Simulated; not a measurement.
# ScPd: stress in a strained cell

ScPd is deformed so: equal xy, yz and zx engineering shear strains of -2 %. What stress and forces result, by LAPW, PAW and all-electron datasets made for the crystal?

Computed with an electronic-structure code (DFT PBEsol, scalar-relativistic, unless a step's input says otherwise).

## Step 1: The system as given

It takes space group Pm-3m (No. 221, cubic). The conventional cell has a = 3.283 Å, b = 3.283 Å, c = 3.283 Å, α = 90.00°, β = 90.00°, γ = 90.00°. Sc (site symmetry m-3m) has 8 Pd at 2.84 Å as nearest neighbours. Pd (site symmetry m-3m) has 8 Sc at 2.84 Å as nearest neighbours.

Coordinates:

```cif
data_structure
_symmetry_space_group_name_H-M 'P 1'
_symmetry_Int_Tables_number 1
_cell_length_a 3.2830
_cell_length_b 3.2830
_cell_length_c 3.2830
_cell_angle_alpha 90.000
_cell_angle_beta 90.000
_cell_angle_gamma 90.000
_cell_volume 35.38
loop_
_atom_site_label
_atom_site_type_symbol
_atom_site_fract_x
_atom_site_fract_y
_atom_site_fract_z
_atom_site_occupancy
Sc1 Sc 0.50000 0.50000 0.50000 1
Pd1 Pd 0.00000 0.00000 0.00000 1
```

Atoms are numbered in the order of the input: Sc1, Pd2.

## Step 2: The deformed structure

Space group Pm-3m before, R-3m after.

## Step 3: All-electron LAPW

The input, input.yaml:

```yaml
crystal:
  lattice:
    - [3.283, -0.03283, -0.03283]
    - [-0.03283, 3.283, -0.03283]
    - [-0.03283, -0.03283, 3.283]
  atoms:
    - { symbol: Sc, position: [0.5, 0.5, 0.5] }
    - { symbol: Pd, position: [0.0, 0.0, 0.0] }
kpoints:
  mp_grid: { grid: [12, 12, 12] }
  band_path:
    path:
      - [0.0, 0.0, 0.0]
      - [0.5, 0.0, 0.0]
      - [0.5, -0.5, 0.5]
      - [0.4804921086, -0.5195078914, 0.4804921086]
      - [0.4804921086, 0.4804921086, 0.4804921086]
      - [0.0, 0.0, 0.0]
      - [0.5, -0.5, 0.0]
    npoints: 5
scf:
  occupations: { method: fermi_dirac, width: 0.05 }
hamiltonian:
  xc: pbesol
  pseudopotentials: { kind: all_electron, lapw: { basis_error: 0.00025 } }
output:
  forces: true
  stress: true
  eigenvalues: true
```

The run is started by

```
$ dft run input.yaml --threads 1 --pin off --max-ram 3072MiB --backend cpu --events-out ev --progress --plain --runs-dir out
```

Log (excerpt; [...] marks lines left out):

```text
LAPW: plane waves up to 8.583 Å⁻¹, error target 2.5e-4 eV per atom; small_component_spin mean_spin; Sc in spheres of 1.355 Å, 17 of its electrons in bands, Dirac shells []; Pd in spheres of 1.431 Å, 28 of its electrons in bands, Dirac shells []
[...]
Pseudopotentials: kind: all_electron
Pseudopotential: Sc, LAPW, valence charge 17, Koelling and Harmon's equation, gaussian nucleus
Pseudopotential: Pd, LAPW, valence charge 28, Koelling and Harmon's equation, gaussian nucleus
Functional definition: PBEsol
[...]
Crystal: 2 atoms, lattice volume = 35.374 Å³
Basis set: ecut = 280.7044889596698 eV, 377 PW (Γ), exchange–correlation at level 2
Bands: 27, of which v1, the nominal top of the filled ones, is band 23 counted from 1 (22 counted from 0)
Symmetry: 12 space group operations
Space group: R-3m (ITA 166), of the structure as read, at distance tolerance 3.3e-5 Å
k-points: 189 of 1728
[...]
SCF iter   1: F=—  HF=-158017.464847 eV  |F-HF|=—  |Δ(HF+E_count)|=         —  Δρ=1.26e-1  dr2=1.02e1  ethr=2.26e-2  ⟨swp⟩=2.0  Hψ=31943  notcnv=0
[...]
the basis was enlarged: its passes take 43.1 KiB over the memory plan, 1 of 1 planned eigensolver slots
[...]
SCF iter  12: F=-158013.408107 eV  HF=-158013.408107 eV  |F-HF|=1.37e-8  |Δ(HF+E_count)|=   4.89e-9  Δρ=5.07e-6  dr2=1.00e-8  ethr=2.42e-10  ⟨swp⟩=2.0  Hψ=15472  notcnv=0
[...]
NSCF: frozen V_eff on 31 k-points
SCF converged after 12 iterations
Free energy (F): -158013.408107 eV
[...]
E sigma→0 (E₀):  -158013.402217 eV
Entropy (-TS):   -0.011780 eV (-5.890 meV/atom)
Fermi energy:    16.281920 eV
[...]
--- Forces (eV/Å), atoms counted from 1 ---
  atom   1  Sc    -0.00000000    -0.00000000     0.00000000
  atom   2  Pd    -0.00000000    -0.00000000    -0.00000000
[...]
--- Stress (GPa, compression-positive) ---
       -1.560802       0.953911       0.953911
        0.953911      -1.560802       0.953911
        0.953911       0.953911      -1.560802
  P = ⅓ Tr σ = -1.5608 GPa (-15.608 kbar)
--- Band table (eV; the first three rows and the last of 189) ---
[...]
```

Run time: 68 s. Hardware: 1 thread of Intel Xeon Platinum 8375C at 2.90GHz (Ice Lake), shared host; peak memory 0.82 GiB.

In short: pressure -1.56 GPa; no gap.

## Step 4: PAW on the default files

The input, input.yaml:

```yaml
crystal:
  lattice:
    - [3.283, -0.03283, -0.03283]
    - [-0.03283, 3.283, -0.03283]
    - [-0.03283, -0.03283, 3.283]
  atoms:
    - { symbol: Sc, position: [0.5, 0.5, 0.5] }
    - { symbol: Pd, position: [0.0, 0.0, 0.0] }
kpoints:
  mp_grid: { grid: [12, 12, 12] }
scf:
  occupations: { method: fermi_dirac, width: 0.05 }
hamiltonian:
  xc: pbesol
  pseudopotentials: { kind: paw }
output:
  forces: true
  stress: true
  eigenvalues: true
  efg: { contact_densities: true }
  write_density: true
  write_potential: true
  elf: true
  volumetric_format: npy
```

The run is started by

```
$ dft run input.yaml --threads 1 --pin off --max-ram 3072MiB --backend cpu --events-out ev --progress --plain --runs-dir out
```

Log (excerpt; [...] marks lines left out):

```text
Pd: output.efg is read without spin–orbit coupling, which moves field gradients at and beside such atoms by some per cent and up to a factor of two; PAW files take it under magnetization.noncollinear and magnetization.spin_orbit
[...]
Pseudopotentials: kind: paw
Pseudopotential: Sc, paw, valence charge 11, recommended cutoff 420 eV (normal)
Pseudopotential: Pd, paw, valence charge 18, recommended cutoff 420 eV (normal)
Functional definition: PBEsol
[...]
Crystal: 2 atoms, lattice volume = 35.374 Å³
Basis set: ecut = 420 eV, 715 PW (Γ), exchange–correlation on 48×48×48 points (8 copies of the dense FFT grid, shifted against one another)
Bands: 19, of which v1, the nominal top of the filled ones, is band 15 counted from 1 (14 counted from 0)
Symmetry: 12 space group operations
Space group: R-3m (ITA 166), of the structure as read, at distance tolerance 3.3e-5 Å
k-points: 189 of 1728
[...]
  atom   1  Sc     0.00000000    -0.00000000     0.00000000
  atom   2  Pd    -0.00000000    -0.00000000     0.00000000
[...]
--- Stress (GPa, compression-positive) ---
       -1.556410       0.954754       0.954754
        0.954754      -1.556410       0.954754
        0.954754       0.954754      -1.556410
  P = ⅓ Tr σ = -1.5564 GPa (-15.564 kbar)
--- PAW observables at the nuclei: V_zz in 10²¹ V/m², potentials from the cell's mean, atoms counted from 1 ---
  atom   1  Sc V_zz =    -0.169346   η = 0.0000   by run symmetry: allowed
            electrostatic potential = -2374.660251 V   contact ρ = 48431.884814 e/Å³
  atom   2  Pd V_zz =    +1.918016   η = 0.0000   by run symmetry: allowed
            electrostatic potential = -7249.584322 V   contact ρ = 864386.089750 e/Å³
--- Band table (eV; the first three rows and the last of 189) ---
  k-point 0: bands = ["-69.4886", "-35.2421", "-35.2069", "-35.2069", "-34.2730", "-12.8918", "-12.8839", "-12.8839", "8.5592", "10.6602", "10.6602", "12.3900", "12.5584", "12.5584", "16.5389", "16.5389", "18.6004", "18.6004", "18.7307"]
[...]
```

Wall time 7.9 s (1 thread of Intel Xeon Platinum 8375C at 2.90GHz (Ice Lake), shared host); peak memory 0.48 GiB.

In short: pressure -1.56 GPa; no gap; Vzz Sc1 -0.17 (η = 0.00), Pd2 1.92 (η = 0.00) (10²¹ V/m²).

The fields are shown in the conventional cell of this run's space group, carried over from its grid by interpolation.

Density in a lattice plane of the grid's cell (edges 4.69 and 5.57 Å, at 0.000 of the third edge), which holds Sc and Pd.

Ten even steps from '0' (0.11 e/Å³) to '9' (13.98 e/Å³):
```
87410000000000000147
43200000000000000023
10000000000000000000
00000000000000000000
00000000000000000000
00000000000000000000
00000000000000000000
22100000000000000012
44210000000000000124
54310000000000000134
44210000000000000124
22100000000000000012
00000000000000000000
00000000000000000000
00000000000000000000
00000000000000000000
10000000000000000000
43200000000000000023
87410000000000000147
99620000000000000269
```
Columns run along the first of these edges and rows up along the second, over one cell in 20 and 20 even steps from the bottom left corner. Atoms in the plane (fractional): Sc at (0.00, 0.50), Pd at (0.00, 0.00).

ELF in the same plane.

Ten even steps from '0' (0.06) to '9' (0.73):
```
45653333211123333565
66643333211123333466
55433333211123333345
33333443222223443333
22334443332333444332
11112344333334432111
65200134333334310025
99840024333334200489
46972023433343202796
02893023433343203982
46972023433343202796
99840024333334200489
65200134333334310025
11112344333334432111
22334443332333444332
33333443222223443333
55433333211123333345
66643333211123333466
45653333211123333565
24664334211124334664
```
Columns run along the first of these edges and rows up along the second, over one cell in 20 and 20 even steps from the bottom left corner. Atoms in the plane (fractional): Sc at (0.00, 0.50), Pd at (0.00, 0.00).

Both are smooth fields of the valence electrons: close to the nuclei they are not physical.

## Step 5: Datasets made for this crystal

Changes to input.yaml since step 4:

```diff
@@ -14,3 +14,3 @@
   xc: pbesol
-  pseudopotentials: { kind: paw }
+  pseudopotentials: { kind: all_electron, datasets: crystal }
 output:
@@ -20,5 +20 @@
   efg: { contact_densities: true }
-  write_density: true
-  write_potential: true
-  elf: true
-  volumetric_format: npy
```

The run is started by

```
$ dft run input.yaml --threads 1 --pin off --max-ram 3072MiB --backend cpu --events-out ev --progress --plain --runs-dir out
```

Log (excerpt; [...] marks lines left out):

```text
[...]
band count auto-derived: 21 (N_el = 29.0; filled up to band 15; 19 by the electrons, moments and atoms)
Pd: output.efg is read without spin–orbit coupling, which moves field gradients at and beside such atoms by some per cent and up to a factor of two; PAW files take it under magnetization.noncollinear and magnetization.spin_orbit
[...]
Pseudopotentials: kind: all_electron
Pseudopotential: Sc, paw, valence charge 11, recommended cutoff 260 eV (normal), Koelling and Harmon's equation, gaussian nucleus
Pseudopotential: Pd, paw, valence charge 18, recommended cutoff 260 eV (normal), Koelling and Harmon's equation, gaussian nucleus
Functional definition: PBEsol
[...]
Crystal: 2 atoms, lattice volume = 35.374 Å³
Basis set: ecut = 260 eV, 341 PW (Γ), exchange–correlation on 36×36×36 points (8 copies of the dense FFT grid, shifted against one another)
[...]
  atom   1  Sc     0.00000000     0.00000000     0.00000000
  atom   2  Pd    -0.00000000    -0.00000000     0.00000000
[...]
--- Stress (GPa, compression-positive) ---
       -1.559975       0.953789       0.953789
        0.953789      -1.559975       0.953789
        0.953789       0.953789      -1.559975
  P = ⅓ Tr σ = -1.5600 GPa (-15.600 kbar)
--- PAW observables at the nuclei: V_zz in 10²¹ V/m², potentials from the cell's mean, atoms counted from 1 ---
  atom   1  Sc V_zz =    -0.183963   η = 0.0000   by run symmetry: allowed
            electrostatic potential = -2373.222405 V   contact ρ = 48477.251497 e/Å³
  atom   2  Pd V_zz =    +1.904304   η = 0.0000   by run symmetry: allowed
            electrostatic potential = -7247.795216 V   contact ρ = 864388.310223 e/Å³
--- Band table (eV; the first three rows and the last of 189) ---
  k-point 0: bands = ["-68.5560", "-34.3127", "-34.2792", "-34.2792", "-33.3550", "-11.9716", "-11.9638", "-11.9638", "9.4785", "11.5777", "11.5777", "13.3100", "13.4779", "13.4779", "17.4590", "17.4590", "19.5195", "19.5195", "19.6496"]
[...]
```

Wall time 26 s (1 thread of Intel Xeon Platinum 8375C at 2.90GHz (Ice Lake), shared host); peak memory 0.68 GiB.

In short: pressure -1.56 GPa; no gap; Vzz Sc1 -0.18 (η = 0.00), Pd2 1.90 (η = 0.00) (10²¹ V/m²).

## Step 6: Side by side

Stress (GPa, compression positive):

```tsv
method	xx	yy	zz	yz	xz	xy
LAPW	-1.56	-1.56	-1.56	0.95	0.95	0.95
PAW	-1.56	-1.56	-1.56	0.95	0.95	0.95
crystal datasets	-1.56	-1.56	-1.56	0.95	0.95	0.95
```

```
          method  pressure (GPa)  Vzz Sc1 (10²¹ V/m²)  Vzz Pd2 (10²¹ V/m²)  SCF cycles, all passes
            LAPW           -1.56                    –                    –                      12
             PAW           -1.56                -0.17                 1.92                       6
crystal datasets           -1.56                -0.18                 1.90                       9
```

## Step 7: What came out

| quantity | value |
| --- | --- |
| pressure | LAPW -1.56, PAW -1.56, crystal datasets -1.56 GPa |
| largest shear or deviatoric stress (LAPW) | 0.95 GPa |

In words: The largest part of the stress beyond the pressure is 0.95 GPa in size; the atoms are carried along and not relaxed. No run of the undeformed cell stands beside it, so the pressure holds what the given cell had before the change. PAW: stress within 0.01 GPa of LAPW. Crystal datasets: stress within 0.01 GPa of LAPW.
